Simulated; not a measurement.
**SnBr3: one candidate of a structure search**

Aim: relax a trial structure of SnBr3 and see where it ends.

Method: DFT PBE, scalar-relativistic, plane waves, PAW.

## Step 1: The structure to begin with

Symmetry: I4/mmm, No. 139, tetragonal system. Conventional cell: a = 5.587 Å, b = 5.587 Å, c = 11.190 Å, α = 90.00°, β = 90.00°, γ = 90.00°. Sn (site symmetry 4/mmm) is surrounded by 12 Br at 3.95 Å. Br (site symmetry -4m2) is surrounded by 8 Br at 3.95 Å and 4 Sn at 3.95 Å. Br (site symmetry 4/mmm) is surrounded by 4 Sn at 3.95 Å and 8 Br at 3.95 Å.

As a file:

```cif
data_structure
_symmetry_space_group_name_H-M 'I4/mmm'
_symmetry_Int_Tables_number 139
_cell_length_a 5.5871
_cell_length_b 5.5871
_cell_length_c 11.1901
_cell_angle_alpha 90.000
_cell_angle_beta 90.000
_cell_angle_gamma 90.000
_cell_volume 349.31
loop_
_atom_site_label
_atom_site_type_symbol
_atom_site_symmetry_multiplicity
_atom_site_Wyckoff_symbol
_atom_site_fract_x
_atom_site_fract_y
_atom_site_fract_z
_atom_site_occupancy
Sn1 Sn 2 a 0.00000 0.00000 0.00000 1
Br1 Br 4 d 0.00000 0.50000 0.25000 1
Br2 Br 2 b 0.50000 0.50000 0.00000 1
```

The cell is invented: species swapped into a database cell of Pm3Gd (I4/mmm, No. 139), with Br on the Pm sites and Sn on the Gd sites. The dimensions are guesses.

## Step 2: A first look at the guess

input.yaml

```yaml
crystal:
  lattice:
    - [-2.79355823, 2.79355823, 5.59503955]
    - [2.79355823, -2.79355823, 5.59503955]
    - [2.79355823, 2.79355823, -5.59503955]
  atoms:
    - { symbol: Sn, position: [0.0, 0.0, 0.0] }
    - { symbol: Br, position: [0.75, 0.25, 0.5] }
    - { symbol: Br, position: [0.25, 0.75, 0.5] }
    - { symbol: Br, position: [0.5, 0.5, 0.0] }
basis:
  ecutwfc: 420
kpoints:
  mp_grid: { grid: [4, 4, 4] }
hamiltonian:
  xc: pbe
scf:
  occupations: { method: gaussian, width: 0.1 }
  lower_state_search: "off"
output:
  forces: true
  stress: true
  eigenvalues: true
```

Command:

```
$ dft run input.yaml --threads 1 --pin off --max-ram 2560MiB --backend cpu --events-out ev --progress --plain --runs-dir out
```

Log, cut to the lines that bear on the results:

```text
Warning: RAYON_NUM_THREADS=1 ignored (pool sized by the plan → 1); use --threads N
[...]
Pseudopotentials: kind: paw
Pseudopotential: Sn, paw, valence charge 14, recommended cutoff 420 eV (normal), Sn.paw
Pseudopotential: Br, paw, valence charge 7, recommended cutoff 420 eV (normal), Br.paw
Functional definition: PBE
[...]
Crystal: 4 atoms, lattice volume = 174.654 Å³
Basis set: ecut = 420 eV, 3427 PW (Γ), exchange–correlation on 96×96×96 points (8 copies of the dense FFT grid, shifted against one another)
Bands: 22, of which v1, the nominal top of the filled ones, is band 18 counted from 1 (17 counted from 0)
Symmetry: 16 space group operations
Space group: I4/mmm (ITA 139), of the structure as read, at distance tolerance 5.6e-5 Å
k-points: 13 of 64
[...]
SCF iter   1: F=—  HF=-14372.845947 eV  |F-HF|=—  |Δ(HF+E_count)|=         —  Δρ=2.06e-3  dr2=2.30e-2  ethr=1.77e-3  ⟨swp⟩=8.6  Hψ=1520  notcnv=0
[...]
SCF iter   7: F=-14372.838940 eV  HF=-14372.838940 eV  |F-HF|=1.83e-9  |Δ(HF+E_count)|=   3.49e-8  Δρ=1.69e-6  dr2=5.87e-9  ethr=2.86e-10  ⟨swp⟩=8.2  Hψ=1426  notcnv=0
[...]
SCF converged after 7 iterations
Free energy (F): -14372.838940 eV
[...]
E sigma→0 (E₀):  -14372.808358 eV
Entropy (-TS):   -0.061165 eV (-15.291 meV/atom)
Fermi energy:    0.809818 eV
[...]
--- Forces (eV/Å), atoms counted from 1 ---
  atom   1  Sn    -0.00000000     0.00000000     0.00000000
  atom   2  Br    -0.00000000     0.00000000    -0.00000000
  atom   3  Br     0.00000000     0.00000000     0.00000000
  atom   4  Br     0.00000000     0.00000000     0.00000000
[...]
--- Stress (GPa, compression-positive) ---
       -4.885335       0.000000      -0.000000
        0.000000      -4.885335      -0.000000
       -0.000000       0.000000      -4.893649
  P = ⅓ Tr σ = -4.8881 GPa (-48.881 kbar)
--- Band table (eV; the first three rows and the last of 13) ---
  k-point 0: bands = ["-21.7207", "-21.7175", "-21.7156", "-21.7144", "-21.7144", "-12.2553", "-11.8718", "-11.8322", "-5.4584", "-0.9927", "-0.4430", "-0.4430", "-0.2480", "-0.2480", "0.0247", "0.6270", "0.6270", "0.6911", "2.8437", "2.8715", "2.8715", "7.2564"]
[...]
```

Run time: 5.3 s. Hardware: 1 thread of Arm Neoverse N1, shared host; peak memory 0.41 GiB.

From the probe: pressure -4.9 GPa, largest force 0.00 eV/Å, gap on this mesh none (metal). A cheap, loose relaxation comes first.

## Step 3: A loose first relaxation

input.yaml, as its differences from that of step 2:

```diff
@@ -23 +23,6 @@
   eigenvalues: true
+relax:
+  adjacent_minimum: "off"
+  f_tol: 0.04
+  max_steps: 70
+  cell: { stress_tol: 0.4 }
```

Command:

```
$ dft run input.yaml --threads 1 --pin off --max-ram 2560MiB --backend cpu --events-out ev --progress --plain --runs-dir out
```

Log:

```text
Warning: RAYON_NUM_THREADS=1 ignored (pool sized by the plan → 1); use --threads N
Engine: dft, aarch64-unknown-linux-gnu
[... 4 set-up lines as earlier in the session ...]
  parameter kappa = 0.804
  parameter beta = 0.06672455060314922
  exchange = pbe_x(kappa = kappa, mu = beta*pi^2/3)
  correlation = pbe_c(beta = beta)
Crystal: 4 atoms, lattice volume = 174.654 Å³
Basis set: ecut = 420 eV, 3427 PW (Γ), exchange–correlation on 96×96×96 points (8 copies of the dense FFT grid, shifted against one another)
Bands: 22, of which v1, the nominal top of the filled ones, is band 18 counted from 1 (17 counted from 0)
[... 2 set-up lines as earlier in the session ...]
k-points: 13 of 64
Non-local potential: Sn, projectors of the file, l = 0: 2, l = 1: 2, l = 2: 2, l = 3: 2
Non-local potential: Br, projectors of the file, l = 0: 2, l = 1: 2, l = 2: 2
PAW form: soft (Blöchl's): semilocal exchange-correlation on the pseudo side does not see the compensation charge
PAW one-centre angular grid: Sn, 590 points (default); XC on 64 Gauss nodes
PAW one-centre angular grid: Br, 110 points (default); XC on 64 Gauss nodes
Initial density: superposition of atomic densities (neutral atoms: chi_scale 0, normalization atom), corrected by the library's trained network
Initial wavefunctions: pseudopotential atomic-orbital guess
Functional: x = pbe(κ = 0.804, μ = 0.2195149727645171), c = pbe(β = 0.06672455060314922)
SCF iter   1: F=—  HF=-14372.845947 eV  |F-HF|=—  |Δ(HF+E_count)|=         —  Δρ=2.06e-3  dr2=2.30e-2  ethr=1.77e-3  ⟨swp⟩=8.6  Hψ=1520  notcnv=0
preconditioner: auto → LDOS  [metal: Δε(μ)=0.005 eV  Ē_g=7.077 eV  σ=0.100 eV  W_gap=0.03  n_scr=30 (ndim 8)  ℏωp=14.0 eV  f_vac=0.012  D(μ)=11.83/eV (n_scr^D=122)  β→1.0]
SCF iter   2: F=—  HF=-14372.839430 eV  |F-HF|=—  |Δ(HF+E_count)|=   6.52e-3  Δρ=1.17e-3  dr2=3.14e-3  ethr=6.57e-5  ⟨swp⟩=2.3  Hψ=592  notcnv=0
SCF iter   3: F=—  HF=-14372.839040 eV  |F-HF|=—  |Δ(HF+E_count)|=   3.90e-4  Δρ=4.52e-4  dr2=6.97e-4  ethr=8.97e-6  ⟨swp⟩=2.5  Hψ=449  notcnv=0
SCF iter   4: F=—  HF=-14372.838998 eV  |F-HF|=—  |Δ(HF+E_count)|=   4.14e-5  Δρ=1.60e-4  dr2=8.81e-5  ethr=1.99e-6  ⟨swp⟩=1.0  Hψ=286  notcnv=0
SCF iter   5: F=—  HF=-14372.838940 eV  |F-HF|=—  |Δ(HF+E_count)|=   5.81e-5  Δρ=3.63e-5  dr2=4.13e-6  ethr=2.52e-7  ⟨swp⟩=2.2  Hψ=499  notcnv=0
SCF iter   6: F=—  HF=-14372.838940 eV  |F-HF|=—  |Δ(HF+E_count)|=   1.31e-7  Δρ=8.33e-6  dr2=1.98e-7  ethr=1.18e-8  ⟨swp⟩=2.1  Hψ=419  notcnv=0
SCF iter   7: F=-14372.838940 eV  HF=-14372.838940 eV  |F-HF|=1.87e-9  |Δ(HF+E_count)|=   3.46e-8  Δρ=1.69e-6  dr2=5.83e-9  ethr=2.86e-10  ⟨swp⟩=8.2  Hψ=1422  notcnv=0
SCF 1 converged in 7 iterations: F = -14372.838940 eV  dr2 = 5.83e-9
relax step   1: F+E_penalty+E_count = -14372.83893996 eV  Δ(F+E_penalty+E_count) = +0.000e0 eV  max|allowed force component| = 3.643e-17 eV/Å  Δτ_max = 0.0000 Å  P = -4.888 GPa  Ω = 174.654 Å³  (7 SCF iters, dr2 threshold 1.00e-7 eV, accepted)
Crystal: 4 atoms, lattice volume = 150.216 Å³
Basis set: ecut = 420 eV, 2913 PW (Γ), exchange–correlation on 96×96×96 points (8 copies of the dense FFT grid, shifted against one another)
Initial density: handed on by an earlier stage of this run
Initial wavefunctions: those handed on with the density
iter 1 solved again at ethr=2.97e-4 eV; its pass at ethr=3.10e-3 eV (dr2=1.04e-1 eV) is discarded
SCF iter   1: F=—  HF=-14373.617554 eV  |F-HF|=—  |Δ(HF+E_count)|=         —  Δρ=4.41e-3  dr2=1.02e-1  ethr=2.97e-4  ⟨swp⟩=1.0  Hψ=1890  notcnv=0
preconditioner: auto → Kerker (q_TF=auto, 2.140 Å⁻¹)  [metal: Δε(μ)=0.005 eV  Ē_g=7.497 eV  σ=0.100 eV  W_gap=0.03  n_scr=30 (ndim 8)  ℏωp=15.1 eV  f_vac=0.001  D(μ)=10.01/eV (n_scr^D=104)]
SCF iter   2: F=—  HF=-14373.602239 eV  |F-HF|=—  |Δ(HF+E_count)|=   1.53e-2  Δρ=2.66e-3  dr2=4.10e-2  ethr=2.92e-4  ⟨swp⟩=1.0  Hψ=286  notcnv=0
SCF iter   3: F=—  HF=-14373.590858 eV  |F-HF|=—  |Δ(HF+E_count)|=   1.14e-2  Δρ=6.28e-4  dr2=2.12e-3  ethr=1.17e-4  ⟨swp⟩=1.2  Hψ=289  notcnv=0
SCF iter   4: F=—  HF=-14373.590410 eV  |F-HF|=—  |Δ(HF+E_count)|=   4.48e-4  Δρ=2.31e-4  dr2=1.63e-4  ethr=6.07e-6  ⟨swp⟩=2.8  Hψ=596  notcnv=0
SCF iter   5: F=—  HF=-14373.590357 eV  |F-HF|=—  |Δ(HF+E_count)|=   5.31e-5  Δρ=6.01e-5  dr2=1.05e-5  ethr=4.65e-7  ⟨swp⟩=2.8  Hψ=458  notcnv=0
SCF iter   6: F=—  HF=-14373.590367 eV  |F-HF|=—  |Δ(HF+E_count)|=   1.00e-5  Δρ=2.02e-5  dr2=1.68e-6  ethr=3.01e-8  ⟨swp⟩=2.1  Hψ=411  notcnv=0
SCF iter   7: F=-14373.590368 eV  HF=-14373.590368 eV  |F-HF|=8.07e-8  |Δ(HF+E_count)|=   1.27e-6  Δρ=9.73e-6  dr2=2.46e-7  ethr=1.14e-9  ⟨swp⟩=7.8  Hψ=1480  notcnv=0
SCF 2 converged in 7 iterations: F = -14373.590368 eV  dr2 = 2.46e-7
relax step   2: F+E_penalty+E_count = -14373.59036801 eV  Δ(F+E_penalty+E_count) = -7.514e-1 eV  max|allowed force component| = 1.908e-17 eV/Å  Δτ_max = 0.0000 Å  P = -4.806 GPa  Ω = 150.216 Å³  energy of the carried Pulay correction = +1.317e-3 eV  (7 SCF iters, dr2 threshold 4.00e-7 eV, accepted)
Crystal: 4 atoms, lattice volume = 128.688 Å³
Basis set: ecut = 420 eV, 2493 PW (Γ), exchange–correlation on 96×96×96 points (8 copies of the dense FFT grid, shifted against one another)
iter 1 solved again at ethr=3.44e-4 eV; its pass at ethr=3.10e-3 eV (dr2=1.20e-1 eV) is discarded
SCF iter   1: F=—  HF=-14374.205510 eV  |F-HF|=—  |Δ(HF+E_count)|=         —  Δρ=5.19e-3  dr2=1.19e-1  ethr=3.44e-4  ⟨swp⟩=1.2  Hψ=1909  notcnv=0
preconditioner: auto → Kerker (q_TF=auto, 2.196 Å⁻¹)  [metal: Δε(μ)=0.024 eV  Ē_g=8.043 eV  σ=0.100 eV  W_gap=0.14  n_scr=22 (ndim 8)  ℏωp=16.4 eV  f_vac=0.000  D(μ)=7.94/eV (n_scr^D=68)]
SCF iter   2: F=—  HF=-14374.186542 eV  |F-HF|=—  |Δ(HF+E_count)|=   1.90e-2  Δρ=3.19e-3  dr2=5.12e-2  ethr=3.41e-4  ⟨swp⟩=1.0  Hψ=286  notcnv=0
SCF iter   3: F=—  HF=-14374.170736 eV  |F-HF|=—  |Δ(HF+E_count)|=   1.58e-2  Δρ=7.51e-4  dr2=2.71e-3  ethr=1.46e-4  ⟨swp⟩=1.9  Hψ=365  notcnv=0
SCF iter   4: F=—  HF=-14374.170014 eV  |F-HF|=—  |Δ(HF+E_count)|=   7.22e-4  Δρ=2.66e-4  dr2=1.50e-4  ethr=7.75e-6  ⟨swp⟩=2.7  Hψ=572  notcnv=0
SCF iter   5: F=—  HF=-14374.169992 eV  |F-HF|=—  |Δ(HF+E_count)|=   2.21e-5  Δρ=7.51e-5  dr2=1.28e-5  ethr=4.27e-7  ⟨swp⟩=2.7  Hψ=519  notcnv=0
SCF iter   6: F=—  HF=-14374.169998 eV  |F-HF|=—  |Δ(HF+E_count)|=   6.18e-6  Δρ=3.16e-5  dr2=2.96e-6  ethr=3.66e-8  ⟨swp⟩=2.0  Hψ=478  notcnv=0
SCF iter   7: F=-14374.170000 eV  HF=-14374.170000 eV  |F-HF|=1.63e-7  |Δ(HF+E_count)|=   1.68e-6  Δρ=1.07e-5  dr2=3.11e-7  ethr=1.14e-9  ⟨swp⟩=5.6  Hψ=1616  notcnv=0
SCF 3 converged in 7 iterations: F = -14374.170000 eV  dr2 = 3.11e-7
relax step   3: F+E_penalty+E_count = -14374.17000031 eV  Δ(F+E_penalty+E_count) = -5.796e-1 eV  max|allowed force component| = 1.041e-17 eV/Å  Δτ_max = 0.0000 Å  P = -3.482 GPa  Ω = 128.688 Å³  energy of the carried Pulay correction = +2.683e-3 eV  (7 SCF iters, dr2 threshold 4.00e-7 eV, accepted)
[... 12 lines left out ...]
relax step   4: F+E_penalty+E_count = -14374.40234339 eV  Δ(F+E_penalty+E_count) = -2.323e-1 eV  max|allowed force component| = 3.469e-17 eV/Å  Δτ_max = 0.0000 Å  P = +0.145 GPa  Ω = 110.170 Å³  energy of the carried Pulay correction = +4.056e-3 eV  (7 SCF iters, dr2 threshold 4.00e-7 eV, accepted)
[... 12 lines left out ...]
relax step   5: F+E_penalty+E_count = -14374.41519070 eV  Δ(F+E_penalty+E_count) = -1.285e-2 eV  max|allowed force component| = 2.255e-17 eV/Å  Δτ_max = 0.0000 Å  P = +0.064 GPa  Ω = 110.340 Å³  energy of the carried Pulay correction = +4.042e-3 eV  (7 SCF iters, dr2 threshold 4.00e-7 eV, accepted)
[... 12 lines left out ...]
relax step   6: F+E_penalty+E_count = -14374.47763027 eV  Δ(F+E_penalty+E_count) = -6.244e-2 eV  max|allowed force component| = 3.816e-17 eV/Å  Δτ_max = 0.0000 Å  P = -0.070 GPa  Ω = 110.682 Å³  energy of the carried Pulay correction = +4.013e-3 eV  (7 SCF iters, dr2 threshold 4.00e-7 eV, accepted)
[... 10 lines left out ...]
relax step   7: F+E_penalty+E_count = -14374.55830343 eV  Δ(F+E_penalty+E_count) = -8.067e-2 eV  max|allowed force component| = 1.735e-17 eV/Å  Δτ_max = 0.0000 Å  P = +0.482 GPa  Ω = 109.961 Å³  energy of the carried Pulay correction = +4.069e-3 eV  (5 SCF iters, dr2 threshold 4.00e-7 eV, accepted)
[... 11 lines left out ...]
relax step   8: F+E_penalty+E_count = -14374.57102305 eV  Δ(F+E_penalty+E_count) = -1.272e-2 eV  max|allowed force component| = 2.776e-17 eV/Å  Δτ_max = 0.0000 Å  P = +0.417 GPa  Ω = 111.857 Å³  energy of the carried Pulay correction = +3.917e-3 eV  (6 SCF iters, dr2 threshold 4.00e-7 eV, accepted)
[... 10 lines left out ...]
relax step   9: F+E_penalty+E_count = -14374.57811132 eV  Δ(F+E_penalty+E_count) = -7.088e-3 eV  max|allowed force component| = 1.388e-17 eV/Å  Δτ_max = 0.0000 Å  P = -0.240 GPa  Ω = 113.213 Å³  energy of the carried Pulay correction = +3.811e-3 eV  (5 SCF iters, dr2 threshold 4.00e-7 eV, accepted)
Basis set: ecut = 420 eV, 2219 PW (Γ), exchange–correlation on 90×90×90 points (8 copies of the dense FFT grid, shifted against one another)
Initial wavefunctions: pseudopotential atomic-orbital guess (no wavefunctions were taken with the density)
iter 1 solved again at ethr=1.29e-7 eV; its pass at ethr=3.10e-3 eV (dr2=4.52e-5 eV) is discarded
SCF iter   1: F=—  HF=-14374.575497 eV  |F-HF|=—  |Δ(HF+E_count)|=         —  Δρ=1.40e-4  dr2=2.76e-6  ethr=1.29e-7  ⟨swp⟩=4.8  Hψ=2570  notcnv=0
preconditioner: auto → Resta (q_TF=auto, 2.243 Å⁻¹)  ε∞=5.0  [insulator: Δε(μ)=0.224 eV  Ē_g=8.732 eV  σ=0.100 eV  W_gap=0.85  n_scr=24 (ndim 8)  ℏωp=17.4 eV  f_vac=0.000  D(μ)=0.99/eV (n_scr^D=2)  ε∞_Penn≈5.0]
SCF iter   2: F=—  HF=-14374.575550 eV  |F-HF|=—  |Δ(HF+E_count)|=   5.26e-5  Δρ=7.36e-5  dr2=7.55e-7  ethr=7.89e-9  ⟨swp⟩=2.8  Hψ=548  notcnv=0
SCF iter   3: F=—  HF=-14374.575555 eV  |F-HF|=—  |Δ(HF+E_count)|=   5.47e-6  Δρ=6.64e-6  dr2=1.36e-8  ethr=2.16e-9  ⟨swp⟩=2.0  Hψ=442  notcnv=0
SCF iter   4: F=-14374.575555 eV  HF=-14374.575555 eV  |F-HF|=3.84e-10  |Δ(HF+E_count)|=   3.59e-8  Δρ=1.09e-6  dr2=1.67e-9  ethr=7.31e-12  ⟨swp⟩=7.5  Hψ=1392  notcnv=0
SCF 10 converged in 4 iterations: F = -14374.575555 eV  dr2 = 1.67e-9
relax step  10: F+E_penalty+E_count = -14374.57555533 eV  Δ(F+E_penalty+E_count) = +2.556e-3 eV  max|allowed force component| = 3.296e-17 eV/Å  Δτ_max = 0.0000 Å  P = -0.245 GPa  Ω = 113.213 Å³  stress off target by 2.93e-1 GPa  SCF on the basis re-selected at this cell (its energy is not comparable with the rows above)  (4 SCF iters)
basis re-selected at this cell: Δ(F+E_penalty+E_count) = +2.556e-3 eV, ΔP = -0.005 GPa vs the last step (what re-selecting the basis moved, of the pressure what is left beyond the Pulay correction that the steps carried, after the strain that the cell walked since its last selection, with what the two solves' SCF thresholds leave and, on support functions, any second-order correction that the steps lacked; it is no measure of the basis error at this ecutwfc). The dense FFT grid was sized anew with the basis: this SCF ran on 45×45×45 points, the steps before it on 48×48×48, so part of this shift can come from that change (see relax.cell in the input reference). This SCF's stress stands 2.93e-1 GPa from its target on what of the cell is left free (relax.cell.stress_tol is 4.00e-1 GPa) and its largest allowed force component is 3.30e-17 eV/Å (relax.f_tol is 4.00e-2 eV/Å): within both
SCF converged after 4 iterations
Free energy (F): -14374.575555 eV
Harris-Foulkes:  -14374.575555 eV  (|F-HF|=3.84e-10)
Internal energy: -14374.570620 eV  (E = F + TS)
E sigma→0 (E₀):  -14374.573088 eV
Entropy (-TS):   -0.004935 eV (-1.234 meV/atom)
Fermi energy:    5.483488 eV
--- Per-component energies (eV) ---
  E_band       = -166.362268
  E_kinetic    = 579.566996
  E_local      = -1623.972267  (includes V_loc(G=0)·N_el)
  E_nonlocal   = 177.444793
  E_hartree    = 742.547243
  E_xc         = -1173.114234
  E_vxc        = -402.463781  (∫ρ·V_xc dr)
  E_paw        = -10871.521210  (= ΣΔE_a)
  E_vpaw       = -382.033107  (= ΣTr[D̂ρ^β])
  E_aug_tail   = -0.000001  (compensation charges beyond the density's cutoff)
  E_ewald      = -2205.521941
  E_smearing   = -0.004935  (= −TS)
  E_closure    = 0.000000  (closes the sum)
  Σ components = -14374.575555   (vs F -14374.575555, Δ=0.00e0)
--- Forces (eV/Å), atoms counted from 1 ---
  atom   1  Sn     0.00000000    -0.00000000     0.00000000
  atom   2  Br    -0.00000000    -0.00000000     0.00000000
  atom   3  Br     0.00000000     0.00000000     0.00000000
  atom   4  Br    -0.00000000     0.00000000     0.00000000
  max |Σ_I F_I| component: 1.39e-17 eV/Å
--- Stress (GPa, compression-positive) ---
       -0.292665       0.000000      -0.000000
        0.000000      -0.292665       0.000000
       -0.000000       0.000000      -0.149527
  P = ⅓ Tr σ = -0.2450 GPa (-2.450 kbar)
--- Band table (eV; the first three rows and the last of 13) ---
  k-point 0: bands = ["-16.6993", "-16.6864", "-16.6864", "-16.6794", "-16.6694", "-9.5998", "-8.6415", "-7.7665", "-0.6550", "1.0720", "2.2695", "2.2695", "2.3881", "2.3881", "4.0187", "4.7826", "5.5629", "5.5629", "8.1201", "9.0960", "9.0960", "11.6561"]
  k-point 1: bands = ["-16.6961", "-16.6874", "-16.6872", "-16.6747", "-16.6733", "-9.2249", "-8.5673", "-8.1571", "-1.2375", "1.4002", "1.4717", "1.8130", "2.8052", "3.9370", "4.0553", "4.3866", "4.7536", "5.8688", "6.6347", "8.0065", "9.3759", "13.1586"]
  k-point 2: bands = ["-16.6935", "-16.6884", "-16.6880", "-16.6790", "-16.6698", "-8.7683", "-8.5104", "-8.4938", "-1.0499", "0.7623", "0.9363", "1.4301", "1.7942", "3.2783", "3.8185", "4.4200", "6.1974", "6.2023", "7.3408", "9.3039", "9.7099", "12.0642"]
  k-point 12: bands = ["-16.6990", "-16.6864", "-16.6864", "-16.6795", "-16.6694", "-9.2965", "-9.0077", "-7.7693", "-1.1273", "1.6535", "1.6535", "3.1803", "3.1803", "3.2758", "3.5500", "4.2172", "5.6295", "5.6295", "7.1829", "9.1262", "9.1262", "10.3201"]
--- Relaxed structure (9 steps of the walk, 9 accepted, 1 SCFs on fresh bases) ---
  F+E_penalty+E_count = -14374.57555533 eV   max|allowed force component| = 3.296e-17 eV/Å   (the final SCF, on the basis selected at the relaxed cell)
  cell:  # Å, volume = 113.2131 Å³
    - [-2.2434509324198, 2.2434509324198006, 5.623457391760766]
    - [2.2434509324198, -2.2434509324198006, 5.623457391760766]
    - [2.2434509324198, 2.2434509324198006, -5.623457391760766]
  atoms:
    - { symbol: Sn, position: [1.8190469760228941e-34, -1.0611162701873517e-33, -9.949919907281214e-34] }
    - { symbol: Br, position: [0.75, 0.25000000000000006, 0.5] }
    - { symbol: Br, position: [0.25000000000000006, 0.75, 0.5] }
    - { symbol: Br, position: [0.5, 0.5, 1.3578417692301098e-33] }
```

Wall time 57 s (1 thread of Arm Neoverse N1, shared host); peak memory 0.43 GiB.

The steps of the relaxation:

```csv
step,E - E(step 1) (eV/cell),largest force component (eV/Å),pressure (GPa),volume (Å³)
1,0.0000,0.0000,-4.89,174.65
2,-0.7514,0.0000,-4.81,150.22
3,-1.3311,0.0000,-3.48,128.69
4,-1.5634,0.0000,0.15,110.17
5,-1.5763,0.0000,0.06,110.34
6,-1.6387,0.0000,-0.07,110.68
7,-1.7194,0.0000,0.48,109.96
8,-1.7321,0.0000,0.42,111.86
9,-1.7392,0.0000,-0.24,113.21
10,-1.7366,0.0000,-0.24,113.21
```

Step 1 is the start. Step 10 repeats the geometry before it on a plane-wave basis chosen anew for that cell, so its energy need not be comparable with the rows above.

Lengths and angles in the start's conventional setting:

|  | before | after | change |
| --- | --- | --- | --- |
| a (Å) | 5.587 | 4.487 | -19.7 % |
| b (Å) | 5.587 | 4.487 | -19.7 % |
| c (Å) | 11.190 | 11.247 | +0.5 % |
| volume (Å³/atom) | 43.66 | 28.30 | -35.2 % |
| shortest distance (Å) | 3.951 | 3.173 | -19.7 % |
| space group (0.01 Å) | I4/mmm | I4/mmm | same |

The run keeps the 16 symmetry operations of the start, so it could not have lowered the symmetry.

## Step 4: Another rough relaxation

The end of the coarse run is made exact in the group found at a tolerance of 0.06 Å and reduced to its primitive cell.

input.yaml, as its differences from that of step 3:

```diff
@@ -2,5 +2,5 @@
   lattice:
-    - [-2.79355823, 2.79355823, 5.59503955]
-    - [2.79355823, -2.79355823, 5.59503955]
-    - [2.79355823, 2.79355823, -5.59503955]
+    - [-2.2434509324, 2.2434509324, 5.6234573918]
+    - [2.2434509324, -2.2434509324, 5.6234573918]
+    - [2.2434509324, 2.2434509324, -5.6234573918]
   atoms:
@@ -13,3 +13,3 @@
 kpoints:
-  mp_grid: { grid: [4, 4, 4] }
+  mp_grid: { grid: [6, 6, 6] }
 hamiltonian:
```

Command:

```
$ dft run input.yaml --threads 1 --pin off --max-ram 2560MiB --backend cpu --events-out ev --progress --plain --runs-dir out
```

Log, cut to the lines that bear on the results:

```text
[...]
relax step   2: F+E_penalty+E_count = -14374.57162438 eV  Δ(F+E_penalty+E_count) = -1.584e-9 eV  max|allowed force component| = 6.939e-18 eV/Å  Δτ_max = 0.0000 Å  P = -0.284 GPa  Ω = 113.213 Å³  stress off target by 2.84e-1 GPa  SCF on the basis re-selected at this cell (its energy is not [...]
SCF converged after 3 iterations
Free energy (F): -14374.571624 eV
[...]
E sigma→0 (E₀):  -14374.567637 eV
Entropy (-TS):   -0.007975 eV (-1.994 meV/atom)
Fermi energy:    5.639890 eV
[...]
--- Forces (eV/Å), atoms counted from 1 ---
  atom   1  Sn    -0.00000000    -0.00000000    -0.00000000
  atom   2  Br     0.00000000     0.00000000     0.00000000
  atom   3  Br     0.00000000    -0.00000000     0.00000000
  atom   4  Br    -0.00000000     0.00000000     0.00000000
[...]
--- Stress (GPa, compression-positive) ---
       -0.284432       0.000000       0.000000
        0.000000      -0.284432       0.000000
        0.000000       0.000000      -0.283453
  P = ⅓ Tr σ = -0.2841 GPa (-2.841 kbar)
--- Band table (eV; the first three rows and the last of 30) ---
[... band rows left out ...]
[...]
--- Relaxed structure (1 steps of the walk, 1 accepted, 1 SCFs on fresh bases) ---
  F+E_penalty+E_count = -14374.57162438 eV   max|allowed force component| = 6.939e-18 eV/Å   (the final SCF, on the basis selected at the relaxed cell)
  cell:  # Å, volume = 113.2131 Å³
    - [-2.2434509324, 2.2434509324, 5.6234573918]
    - [2.2434509324, -2.2434509324, 5.6234573918]
    - [2.2434509324, 2.2434509324, -5.6234573918]
  atoms:
    - { symbol: Sn, position: [0.0, 0.0, 0.0] }
    - { symbol: Br, position: [0.75, 0.24999999999999997, 0.5] }
    - { symbol: Br, position: [0.24999999999999997, 0.75, 0.5] }
    - { symbol: Br, position: [0.49999999999999994, 0.49999999999999994, 0.0] }
```

Run time: 17 s. Hardware: 1 thread of Arm Neoverse N1, shared host; peak memory 0.38 GiB.

(Part 1 of 2 ends here.)
